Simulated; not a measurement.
# P: scans of the energy surface

The task, for P: follow an axial (c/a) deformation at fixed volume and map the energy as atom 1 (P) is pushed off its site.

Program: an electronic-structure code. Level of theory: DFT PBEsol+D3(BJ), scalar-relativistic, plane waves, PAW. These are calculated values, not measurements.

2 further runs of the same task are left out: 2 set aside as unsound or not needed. Runs told in other sessions of the task aren't counted.

### Step 1. Starting point

Symmetry: Imma, No. 74, orthorhombic system. Conventional cell: a = 3.391 Å, b = 4.793 Å, c = 3.392 Å, α = 90.00°, β = 90.00°, γ = 90.00°. P (site symmetry mm2) has 6 P at 2.32 to 2.48 Å in its first shell of neighbours.

Structure file:

```cif
data_structure
_symmetry_space_group_name_H-M 'Imma'
_symmetry_Int_Tables_number 74
_cell_length_a 3.3913
_cell_length_b 4.7931
_cell_length_c 3.3923
_cell_angle_alpha 90.000
_cell_angle_beta 90.000
_cell_angle_gamma 90.000
_cell_volume 55.14
loop_
_atom_site_label
_atom_site_type_symbol
_atom_site_symmetry_multiplicity
_atom_site_Wyckoff_symbol
_atom_site_fract_x
_atom_site_fract_y
_atom_site_fract_z
_atom_site_occupancy
P1 P 4 e 0.00000 0.75000 0.01739 1
```

It goes back to an entry of the Materials Project, which need not be the stable form.

This cell was relaxed beforehand with the same method: volume 13.79 Å³/atom, gap on the mesh none (metal).

### Step 2. The undisturbed cell

Contents of input.yaml:

```yaml
crystal:
  lattice:
    - [-1.695633843, 2.3965741429, 1.6961715622]
    - [1.695633843, -2.3965741429, 1.6961715622]
    - [1.695633843, 2.3965741429, -1.6961715622]
  atoms:
    - { symbol: P, position: [0.76738668, 0.01738668, 0.75] }
    - { symbol: P, position: [0.23261332, 0.98261332, 0.25] }
basis:
  ecutwfc: 420
kpoints:
  mp_grid: { grid: [28, 28, 28] }
hamiltonian:
  xc: pbesol
  dispersion: d3bj
scf:
  occupations: { method: gaussian, width: 0.15 }
output:
  forces: true
  stress: true
  eigenvalues: true
```

Run with:

```sh
$ dft run input.yaml --threads 1 --pin off --max-ram 2560MiB --backend cpu --events-out ev --progress --plain --runs-dir out
```

Output, cut to the lines that bear on the results:

```text
Warning: RAYON_NUM_THREADS=1 ignored (pool sized by the plan → 1); use --threads N
[...]
Pseudopotentials: kind: paw
Pseudopotential: P, paw, valence charge 5, recommended cutoff 420 eV (normal), P.paw
Functional definition: PBEsol
[...]
Crystal: 2 atoms, lattice volume = 27.571 Å³
Basis set: ecut = 420 eV, 537 PW (Γ), exchange–correlation on 48×48×48 points (8 copies of the dense FFT grid, shifted against one another)
Bands: 9, of which v1, the nominal top of the filled ones, is band 5 counted from 1 (4 counted from 0)
Symmetry: 8 space group operations
Space group: Imma (ITA 74), of the structure as read, at distance tolerance 3.0e-5 Å
k-points: 3060 of 21952
[...]
SCF iter   1: F=—  HF=-1480.940476 eV  |F-HF|=—  |Δ(HF+E_count)|=         —  Δρ=1.86e-3  dr2=4.17e-4  ethr=1.77e-3  ⟨swp⟩=5.8  Hψ=219865  notcnv=0
[...]
SCF iter   6: F=-1480.940346 eV  HF=-1480.940346 eV  |F-HF|=3.48e-9  |Δ(HF+E_count)|=   1.65e-8  Δρ=4.34e-6  dr2=5.21e-9  ethr=5.23e-10  ⟨swp⟩=3.2  Hψ=138733  notcnv=0
[...]
SCF converged after 6 iterations
Free energy (F): -1480.940346 eV
[...]
E sigma→0 (E₀):  -1480.937460 eV
Entropy (-TS):   -0.005773 eV (-2.886 meV/atom)
Fermi energy:    11.974129 eV
[...]
--- Forces (eV/Å), atoms counted from 1 ---
  atom   1  P      0.00000000     0.00000000     0.00549384
  atom   2  P      0.00000000     0.00000000    -0.00549384
[...]
--- Stress (GPa, compression-positive) ---
       -0.048018       0.000000       0.000000
        0.000000       0.210200       0.000000
        0.000000       0.000000       0.033145
  P = ⅓ Tr σ = 0.0651 GPa (0.651 kbar)
--- Band table (eV; the first three rows and the last of 3060) ---
  k-point 0: bands = ["-5.2649", "9.5009", "9.6219", "9.6380", "10.8518", "15.7701", "15.7910", "16.2094", "17.1512"]
[...]
```

Wall time 23 s (1 thread of Intel Xeon 6975P-C (Granite Rapids), shared host); peak memory 1.1 GiB.

The reference gives a free energy of -1480.9403 eV, pressure 0.07 GPa, largest force 0.005 eV/Å and gap on the mesh none (metal).

### Step 3. The scan: an axial (c/a) deformation path

At fixed volume and fractional coordinates, lengths along (0.000, 0.000, 1.000) are scaled against those across it; ρ is that ratio over its starting value.

### Step 4. At ρ = 0.850

input.yaml, as its differences from that of step 2:

```diff
@@ -2,5 +2,5 @@
   lattice:
-    - [-1.695633843, 2.3965741429, 1.6961715622]
-    - [1.695633843, -2.3965741429, 1.6961715622]
-    - [1.695633843, 2.3965741429, -1.6961715622]
+    - [-1.7900250177, 2.5299846958, 1.5220037697]
+    - [1.7900250177, -2.5299846958, 1.5220037697]
+    - [1.7900250177, 2.5299846958, -1.5220037697]
   atoms:
```

Run with:

```sh
$ dft run input.yaml --threads 1 --pin off --max-ram 2560MiB --backend cpu --events-out ev --progress --plain --runs-dir out
```

Output, cut to the lines that bear on the results:

```text
Warning: RAYON_NUM_THREADS=1 ignored (pool sized by the plan → 1); use --threads N
[...]
[... 3 set-up lines as earlier in the session ...]
[...]
Crystal: 2 atoms, lattice volume = 27.571 Å³
Basis set: ecut = 420 eV, 545 PW (Γ), exchange–correlation on 48×48×48 points (8 copies of the dense FFT grid, shifted against one another)
Bands: 9, of which v1, the nominal top of the filled ones, is band 5 counted from 1 (4 counted from 0)
[... 2 set-up lines as earlier in the session ...]
k-points: 3060 of 21952
[...]
SCF iter   1: F=—  HF=-1480.647506 eV  |F-HF|=—  |Δ(HF+E_count)|=         —  Δρ=2.57e-3  dr2=1.29e-3  ethr=1.77e-3  ⟨swp⟩=5.8  Hψ=221845  notcnv=0
[...]
SCF iter   6: F=-1480.647180 eV  HF=-1480.647180 eV  |F-HF|=5.29e-8  |Δ(HF+E_count)|=   2.13e-7  Δρ=1.67e-5  dr2=7.95e-8  ethr=1.00e-9  ⟨swp⟩=3.9  Hψ=147016  notcnv=0
[...]
SCF converged after 6 iterations
Free energy (F): -1480.647180 eV
[...]
E sigma→0 (E₀):  -1480.643282 eV
Entropy (-TS):   -0.007796 eV (-3.898 meV/atom)
Fermi energy:    11.817364 eV
[...]
--- Forces (eV/Å), atoms counted from 1 ---
  atom   1  P      0.00000000     0.00000000    -0.53100095
  atom   2  P      0.00000000     0.00000000     0.53100095
[...]
--- Stress (GPa, compression-positive) ---
       -3.181519       0.000000       0.000000
        0.000000     -13.742194       0.000000
        0.000000       0.000000      19.861106
  P = ⅓ Tr σ = 0.9791 GPa (9.791 kbar)
--- Band table (eV; the first three rows and the last of 3060) ---
  k-point 0: bands = ["-5.3004", "7.5995", "9.9977", "10.4232", "10.9517", "14.8117", "15.1570", "16.1144", "17.7329"]
[...]
```

Wall time 23 s (1 thread of Intel Xeon 6975P-C (Granite Rapids), shared host); peak memory 1.1 GiB.

### Step 5. At ρ = 1.200

input.yaml, as its differences from that of step 4:

```diff
@@ -2,5 +2,5 @@
   lattice:
-    - [-1.7900250177, 2.5299846958, 1.5220037697]
-    - [1.7900250177, -2.5299846958, 1.5220037697]
-    - [1.7900250177, 2.5299846958, -1.5220037697]
+    - [-1.5956525381, 2.2552626144, 1.9153902614]
+    - [1.5956525381, -2.2552626144, 1.9153902614]
+    - [1.5956525381, 2.2552626144, -1.9153902614]
   atoms:
```

Run with:

```sh
$ dft run input.yaml --threads 1 --pin off --max-ram 2560MiB --backend cpu --events-out ev --progress --plain --runs-dir out
```

Output, cut to the lines that bear on the results:

```text
Warning: RAYON_NUM_THREADS=1 ignored (pool sized by the plan → 1); use --threads N
[...]
[... 3 set-up lines as earlier in the session ...]
[...]
Crystal: 2 atoms, lattice volume = 27.571 Å³
Basis set: ecut = 420 eV, 557 PW (Γ), exchange–correlation on 48×48×48 points (8 copies of the dense FFT grid, shifted against one another)
Bands: 9, of which v1, the nominal top of the filled ones, is band 5 counted from 1 (4 counted from 0)
[... 2 set-up lines as earlier in the session ...]
k-points: 3060 of 21952
[...]
SCF iter   1: F=—  HF=-1480.650432 eV  |F-HF|=—  |Δ(HF+E_count)|=         —  Δρ=3.11e-3  dr2=1.53e-3  ethr=1.77e-3  ⟨swp⟩=5.8  Hψ=221345  notcnv=0
[...]
SCF iter   6: F=-1480.650162 eV  HF=-1480.650162 eV  |F-HF|=4.52e-8  |Δ(HF+E_count)|=   1.33e-8  Δρ=1.59e-5  dr2=7.03e-8  ethr=1.00e-9  ⟨swp⟩=5.4  Hψ=138114  notcnv=0
[...]
SCF converged after 6 iterations
Free energy (F): -1480.650162 eV
[...]
E sigma→0 (E₀):  -1480.646620 eV
Entropy (-TS):   -0.007085 eV (-3.543 meV/atom)
Fermi energy:    11.905960 eV
[...]
--- Forces (eV/Å), atoms counted from 1 ---
  atom   1  P      0.00000000     0.00000000     0.28635277
  atom   2  P      0.00000000     0.00000000    -0.28635277
[...]
--- Stress (GPa, compression-positive) ---
        3.064011       0.000000       0.000000
        0.000000      18.639027       0.000000
        0.000000       0.000000     -15.195529
  P = ⅓ Tr σ = 2.1692 GPa (21.692 kbar)
--- Band table (eV; the first three rows and the last of 3060) ---
  k-point 0: bands = ["-5.3108", "8.1026", "9.0271", "10.1668", "11.8866", "14.3497", "15.4278", "16.4350", "17.5469"]
[...]
```

It took 22 s on 1 thread of Intel Xeon 6975P-C (Granite Rapids), shared host; peak memory 1.1 GiB.

### Step 6. Point ρ = 0.920

input.yaml, as its differences from that of step 5:

```diff
@@ -2,5 +2,5 @@
   lattice:
-    - [-1.5956525381, 2.2552626144, 1.9153902614]
-    - [1.5956525381, -2.2552626144, 1.9153902614]
-    - [1.5956525381, 2.2552626144, -1.9153902614]
+    - [-1.743423117, 2.464118524, 1.6044579119]
+    - [1.743423117, -2.464118524, 1.6044579119]
+    - [1.743423117, 2.464118524, -1.6044579119]
   atoms:
```

Run with:

```sh
$ dft run input.yaml --threads 1 --pin off --max-ram 2560MiB --backend cpu --events-out ev --progress --plain --runs-dir out
```

Output, cut to the lines that bear on the results:

```text
Warning: RAYON_NUM_THREADS=1 ignored (pool sized by the plan → 1); use --threads N
[...]
[... 3 set-up lines as earlier in the session ...]
[...]
Crystal: 2 atoms, lattice volume = 27.571 Å³
Basis set: ecut = 420 eV, 525 PW (Γ), exchange–correlation on 48×48×48 points (8 copies of the dense FFT grid, shifted against one another)
Bands: 9, of which v1, the nominal top of the filled ones, is band 5 counted from 1 (4 counted from 0)
[... 2 set-up lines as earlier in the session ...]
k-points: 3060 of 21952
[...]
SCF iter   1: F=—  HF=-1480.856725 eV  |F-HF|=—  |Δ(HF+E_count)|=         —  Δρ=2.07e-3  dr2=5.56e-4  ethr=1.77e-3  ⟨swp⟩=5.8  Hψ=221755  notcnv=0
[...]
SCF iter   6: F=-1480.856621 eV  HF=-1480.856621 eV  |F-HF|=2.67e-8  |Δ(HF+E_count)|=   7.75e-8  Δρ=1.21e-5  dr2=4.00e-8  ethr=1.00e-9  ⟨swp⟩=5.2  Hψ=135194  notcnv=0
[...]
SCF converged after 6 iterations
Free energy (F): -1480.856621 eV
[...]
E sigma→0 (E₀):  -1480.853439 eV
Entropy (-TS):   -0.006364 eV (-3.182 meV/atom)
Fermi energy:    11.863077 eV
[...]
--- Forces (eV/Å), atoms counted from 1 ---
  atom   1  P      0.00000000     0.00000000    -0.21797972
  atom   2  P     -0.00000000     0.00000000     0.21797972
[...]
--- Stress (GPa, compression-positive) ---
       -2.685718       0.000000       0.000000
        0.000000      -8.435315      -0.000000
        0.000000      -0.000000      11.709292
  P = ⅓ Tr σ = 0.1961 GPa (1.961 kbar)
--- Band table (eV; the first three rows and the last of 3060) ---
  k-point 0: bands = ["-5.2723", "8.5000", "10.1293", "10.2028", "10.6258", "15.6503", "15.6748", "15.7186", "17.6171"]
[...]
```

Wall time 22 s (1 thread of Intel Xeon 6975P-C (Granite Rapids), shared host); peak memory 1.1 GiB.

### Step 7. ρ = 1.100

input.yaml, as its differences from that of step 6:

```diff
@@ -2,5 +2,5 @@
   lattice:
-    - [-1.743423117, 2.464118524, 1.6044579119]
-    - [1.743423117, -2.464118524, 1.6044579119]
-    - [1.743423117, 2.464118524, -1.6044579119]
+    - [-1.6426101962, 2.3216316066, 1.8074442106]
+    - [1.6426101962, -2.3216316066, 1.8074442106]
+    - [1.6426101962, 2.3216316066, -1.8074442106]
   atoms:
```

Run with:

```sh
$ dft run input.yaml --threads 1 --pin off --max-ram 2560MiB --backend cpu --events-out ev --progress --plain --runs-dir out
```

Output, cut to the lines that bear on the results:

```text
[...]
SCF converged after 6 iterations
Free energy (F): -1480.855251 eV
[...]
E sigma→0 (E₀):  -1480.851699 eV
Entropy (-TS):   -0.007106 eV (-3.553 meV/atom)
Fermi energy:    11.960112 eV
[...]
--- Forces (eV/Å), atoms counted from 1 ---
  atom   1  P      0.00000000     0.00000000     0.09458558
  atom   2  P      0.00000000     0.00000000    -0.09458558
[...]
--- Stress (GPa, compression-positive) ---
        1.831400       0.000000       0.000000
        0.000000       9.564651       0.000000
        0.000000       0.000000      -9.013479
  P = ⅓ Tr σ = 0.7942 GPa (7.942 kbar)
--- Band table (eV; the first three rows and the last of 3060) ---
  k-point 0: bands = ["-5.2792", "8.8887", "9.2041", "10.6160", "10.7174", "15.0185", "16.1791", "16.2215", "16.8900"]
[...]
```

Run time: 22 s. Hardware: 1 thread of Intel Xeon 6975P-C (Granite Rapids), shared host; peak memory 1.1 GiB.

### Step 8. Point ρ = 0.960

input.yaml, as its differences from that of step 7:

```diff
@@ -2,5 +2,5 @@
   lattice:
-    - [-1.6426101962, 2.3216316066, 1.8074442106]
-    - [1.6426101962, -2.3216316066, 1.8074442106]
-    - [1.6426101962, 2.3216316066, -1.8074442106]
+    - [-1.7188645906, 2.4294080057, 1.6506332897]
+    - [1.7188645906, -2.4294080057, 1.6506332897]
+    - [1.7188645906, 2.4294080057, -1.6506332897]
   atoms:
```

Run with:

```sh
$ dft run input.yaml --threads 1 --pin off --max-ram 2560MiB --backend cpu --events-out ev --progress --plain --runs-dir out
```

Output, cut to the lines that bear on the results:

```text
Warning: RAYON_NUM_THREADS=1 ignored (pool sized by the plan → 1); use --threads N
[...]
[... 3 set-up lines as earlier in the session ...]
[...]
Crystal: 2 atoms, lattice volume = 27.571 Å³
Basis set: ecut = 420 eV, 533 PW (Γ), exchange–correlation on 48×48×48 points (8 copies of the dense FFT grid, shifted against one another)
Bands: 9, of which v1, the nominal top of the filled ones, is band 5 counted from 1 (4 counted from 0)
[... 2 set-up lines as earlier in the session ...]
k-points: 3060 of 21952
[...]
SCF iter   1: F=—  HF=-1480.920983 eV  |F-HF|=—  |Δ(HF+E_count)|=         —  Δρ=1.92e-3  dr2=4.17e-4  ethr=1.77e-3  ⟨swp⟩=5.7  Hψ=220038  notcnv=0
[...]
SCF iter   6: F=-1480.920890 eV  HF=-1480.920890 eV  |F-HF|=8.29e-9  |Δ(HF+E_count)|=   2.42e-8  Δρ=6.71e-6  dr2=1.24e-8  ethr=7.95e-10  ⟨swp⟩=3.4  Hψ=139702  notcnv=0
[...]
SCF converged after 6 iterations
Free energy (F): -1480.920890 eV
[...]
E sigma→0 (E₀):  -1480.918017 eV
Entropy (-TS):   -0.005744 eV (-2.872 meV/atom)
Fermi energy:    11.920097 eV
[...]
--- Forces (eV/Å), atoms counted from 1 ---
  atom   1  P      0.00000000     0.00000000    -0.05531132
  atom   2  P      0.00000000     0.00000000     0.05531132
[...]
--- Stress (GPa, compression-positive) ---
       -1.330823       0.000000       0.000000
        0.000000      -4.254248       0.000000
        0.000000       0.000000       5.817023
  P = ⅓ Tr σ = 0.0773 GPa (0.773 kbar)
--- Band table (eV; the first three rows and the last of 3060) ---
  k-point 0: bands = ["-5.2658", "9.0045", "9.8809", "9.8997", "10.8008", "15.6853", "15.9091", "15.9308", "17.4066"]
[...]
```

It took 24 s on 1 thread of Intel Xeon 6975P-C (Granite Rapids), shared host; peak memory 1.1 GiB.

### Step 9. At ρ = 1.050

input.yaml, as its differences from that of step 8:

```diff
@@ -2,5 +2,5 @@
   lattice:
-    - [-1.7188645906, 2.4294080057, 1.6506332897]
-    - [1.7188645906, -2.4294080057, 1.6506332897]
-    - [1.7188645906, 2.4294080057, -1.6506332897]
+    - [-1.6682801268, 2.3579129607, 1.7522496301]
+    - [1.6682801268, -2.3579129607, 1.7522496301]
+    - [1.6682801268, 2.3579129607, -1.7522496301]
   atoms:
```

Run with:

```sh
$ dft run input.yaml --threads 1 --pin off --max-ram 2560MiB --backend cpu --events-out ev --progress --plain --runs-dir out
```

Output, cut to the lines that bear on the results:

```text
[...]
SCF converged after 6 iterations
Free energy (F): -1480.916824 eV
[...]
E sigma→0 (E₀):  -1480.913754 eV
Entropy (-TS):   -0.006141 eV (-3.070 meV/atom)
Fermi energy:    11.982687 eV
[...]
--- Forces (eV/Å), atoms counted from 1 ---
  atom   1  P      0.00000000     0.00000000     0.02692069
  atom   2  P     -0.00000000     0.00000000    -0.02692069
[...]
--- Stress (GPa, compression-positive) ---
        1.075500       0.000000       0.000000
        0.000000       4.955825      -0.000000
        0.000000      -0.000000      -5.095371
  P = ⅓ Tr σ = 0.3120 GPa (3.120 kbar)
--- Band table (eV; the first three rows and the last of 3060) ---
  k-point 0: bands = ["-5.2695", "9.2745", "9.3768", "10.1142", "10.7815", "15.4152", "15.9852", "16.5525", "16.6341"]
[...]
```

It took 23 s on 1 thread of Intel Xeon 6975P-C (Granite Rapids), shared host; peak memory 1.1 GiB.

### Step 10. At ρ = 0.800

input.yaml, as its differences from that of step 9:

```diff
@@ -2,5 +2,5 @@
   lattice:
-    - [-1.6682801268, 2.3579129607, 1.7522496301]
-    - [1.6682801268, -2.3579129607, 1.7522496301]
-    - [1.6682801268, 2.3579129607, -1.7522496301]
+    - [-1.8265661865, 2.5816312353, 1.4617163415]
+    - [1.8265661865, -2.5816312353, 1.4617163415]
+    - [1.8265661865, 2.5816312353, -1.4617163415]
   atoms:
```

Run with:

```sh
$ dft run input.yaml --threads 1 --pin off --max-ram 2560MiB --backend cpu --events-out ev --progress --plain --runs-dir out
```

Output, cut to the lines that bear on the results:

```text
[...]
SCF converged after 7 iterations
Free energy (F): -1480.425580 eV
[...]
E sigma→0 (E₀):  -1480.421285 eV
Entropy (-TS):   -0.008590 eV (-4.295 meV/atom)
Fermi energy:    11.782956 eV
[...]
--- Forces (eV/Å), atoms counted from 1 ---
  atom   1  P      0.00000000    -0.00000000    -0.55105648
  atom   2  P     -0.00000000     0.00000000     0.55105648
[...]
--- Stress (GPa, compression-positive) ---
       -1.916416       0.000000       0.000000
        0.000000     -17.027450      -0.000000
        0.000000      -0.000000      25.297149
  P = ⅓ Tr σ = 2.1178 GPa (21.178 kbar)
--- Band table (eV; the first three rows and the last of 3060) ---
  k-point 0: bands = ["-5.3365", "6.9465", "9.3226", "10.5268", "11.6686", "14.0948", "14.8055", "16.6585", "17.3370"]
[...]
```

Wall time 33 s (1 thread of Intel Xeon 6975P-C (Granite Rapids), shared host); peak memory 1.1 GiB.

### Step 11. At ρ = 1.300

input.yaml, as its differences from that of step 10:

```diff
@@ -2,5 +2,5 @@
   lattice:
-    - [-1.8265661865, 2.5816312353, 1.4617163415]
-    - [1.8265661865, -2.5816312353, 1.4617163415]
-    - [1.8265661865, 2.5816312353, -1.4617163415]
+    - [-1.5536420196, 2.195885808, 2.0203751235]
+    - [1.5536420196, -2.195885808, 2.0203751235]
+    - [1.5536420196, 2.195885808, -2.0203751235]
   atoms:
```

Run with:

```sh
$ dft run input.yaml --threads 1 --pin off --max-ram 2560MiB --backend cpu --events-out ev --progress --plain --runs-dir out
```

Output, cut to the lines that bear on the results:

```text
Warning: RAYON_NUM_THREADS=1 ignored (pool sized by the plan → 1); use --threads N
[...]
[... 3 set-up lines as earlier in the session ...]
[...]
Crystal: 2 atoms, lattice volume = 27.571 Å³
Basis set: ecut = 420 eV, 537 PW (Γ), exchange–correlation on 48×48×48 points (8 copies of the dense FFT grid, shifted against one another)
Bands: 9, of which v1, the nominal top of the filled ones, is band 5 counted from 1 (4 counted from 0)
[... 2 set-up lines as earlier in the session ...]
k-points: 3060 of 21952
[...]
SCF iter   1: F=—  HF=-1480.376663 eV  |F-HF|=—  |Δ(HF+E_count)|=         —  Δρ=3.57e-3  dr2=2.37e-3  ethr=1.77e-3  ⟨swp⟩=6.0  Hψ=225552  notcnv=0
[...]
SCF iter   6: F=-1480.376323 eV  HF=-1480.376323 eV  |F-HF|=3.49e-8  |Δ(HF+E_count)|=   4.95e-8  Δρ=1.46e-5  dr2=5.55e-8  ethr=1.00e-9  ⟨swp⟩=5.8  Hψ=142823  notcnv=0
[...]
SCF converged after 6 iterations
Free energy (F): -1480.376323 eV
[...]
E sigma→0 (E₀):  -1480.371904 eV
Entropy (-TS):   -0.008838 eV (-4.419 meV/atom)
Fermi energy:    11.874082 eV
[...]
--- Forces (eV/Å), atoms counted from 1 ---
  atom   1  P      0.00000000     0.00000000     0.35003698
  atom   2  P      0.00000000     0.00000000    -0.35003698
[...]
--- Stress (GPa, compression-positive) ---
        3.011051       0.000000       0.000000
        0.000000      27.411665       0.000000
        0.000000       0.000000     -18.002294
  P = ⅓ Tr σ = 4.1401 GPa (41.401 kbar)
--- Band table (eV; the first three rows and the last of 3060) ---
  k-point 0: bands = ["-5.3558", "7.3497", "9.0163", "9.6966", "12.9944", "13.8660", "14.8487", "16.3193", "18.1727"]
[...]
```

Run time: 22 s. Hardware: 1 thread of Intel Xeon 6975P-C (Granite Rapids), shared host; peak memory 1.1 GiB.

### Step 12. Results of the scan

The scan, with free energies counted from the undisturbed cell:

```csv
ρ,ΔE (meV/atom),pressure (GPa),space group
0.800,257.4,2.1,Imma
0.850,146.6,1.0,Imma
0.920,41.9,0.2,Imma
0.960,9.7,0.1,Imma
1.000,0.0,0.1,Imma
1.050,11.8,0.3,Imma
1.100,42.5,0.8,Imma
1.200,145.1,2.2,Imma
1.300,282.0,4.1,Imma
```

(Continued in part 2 of 2.)
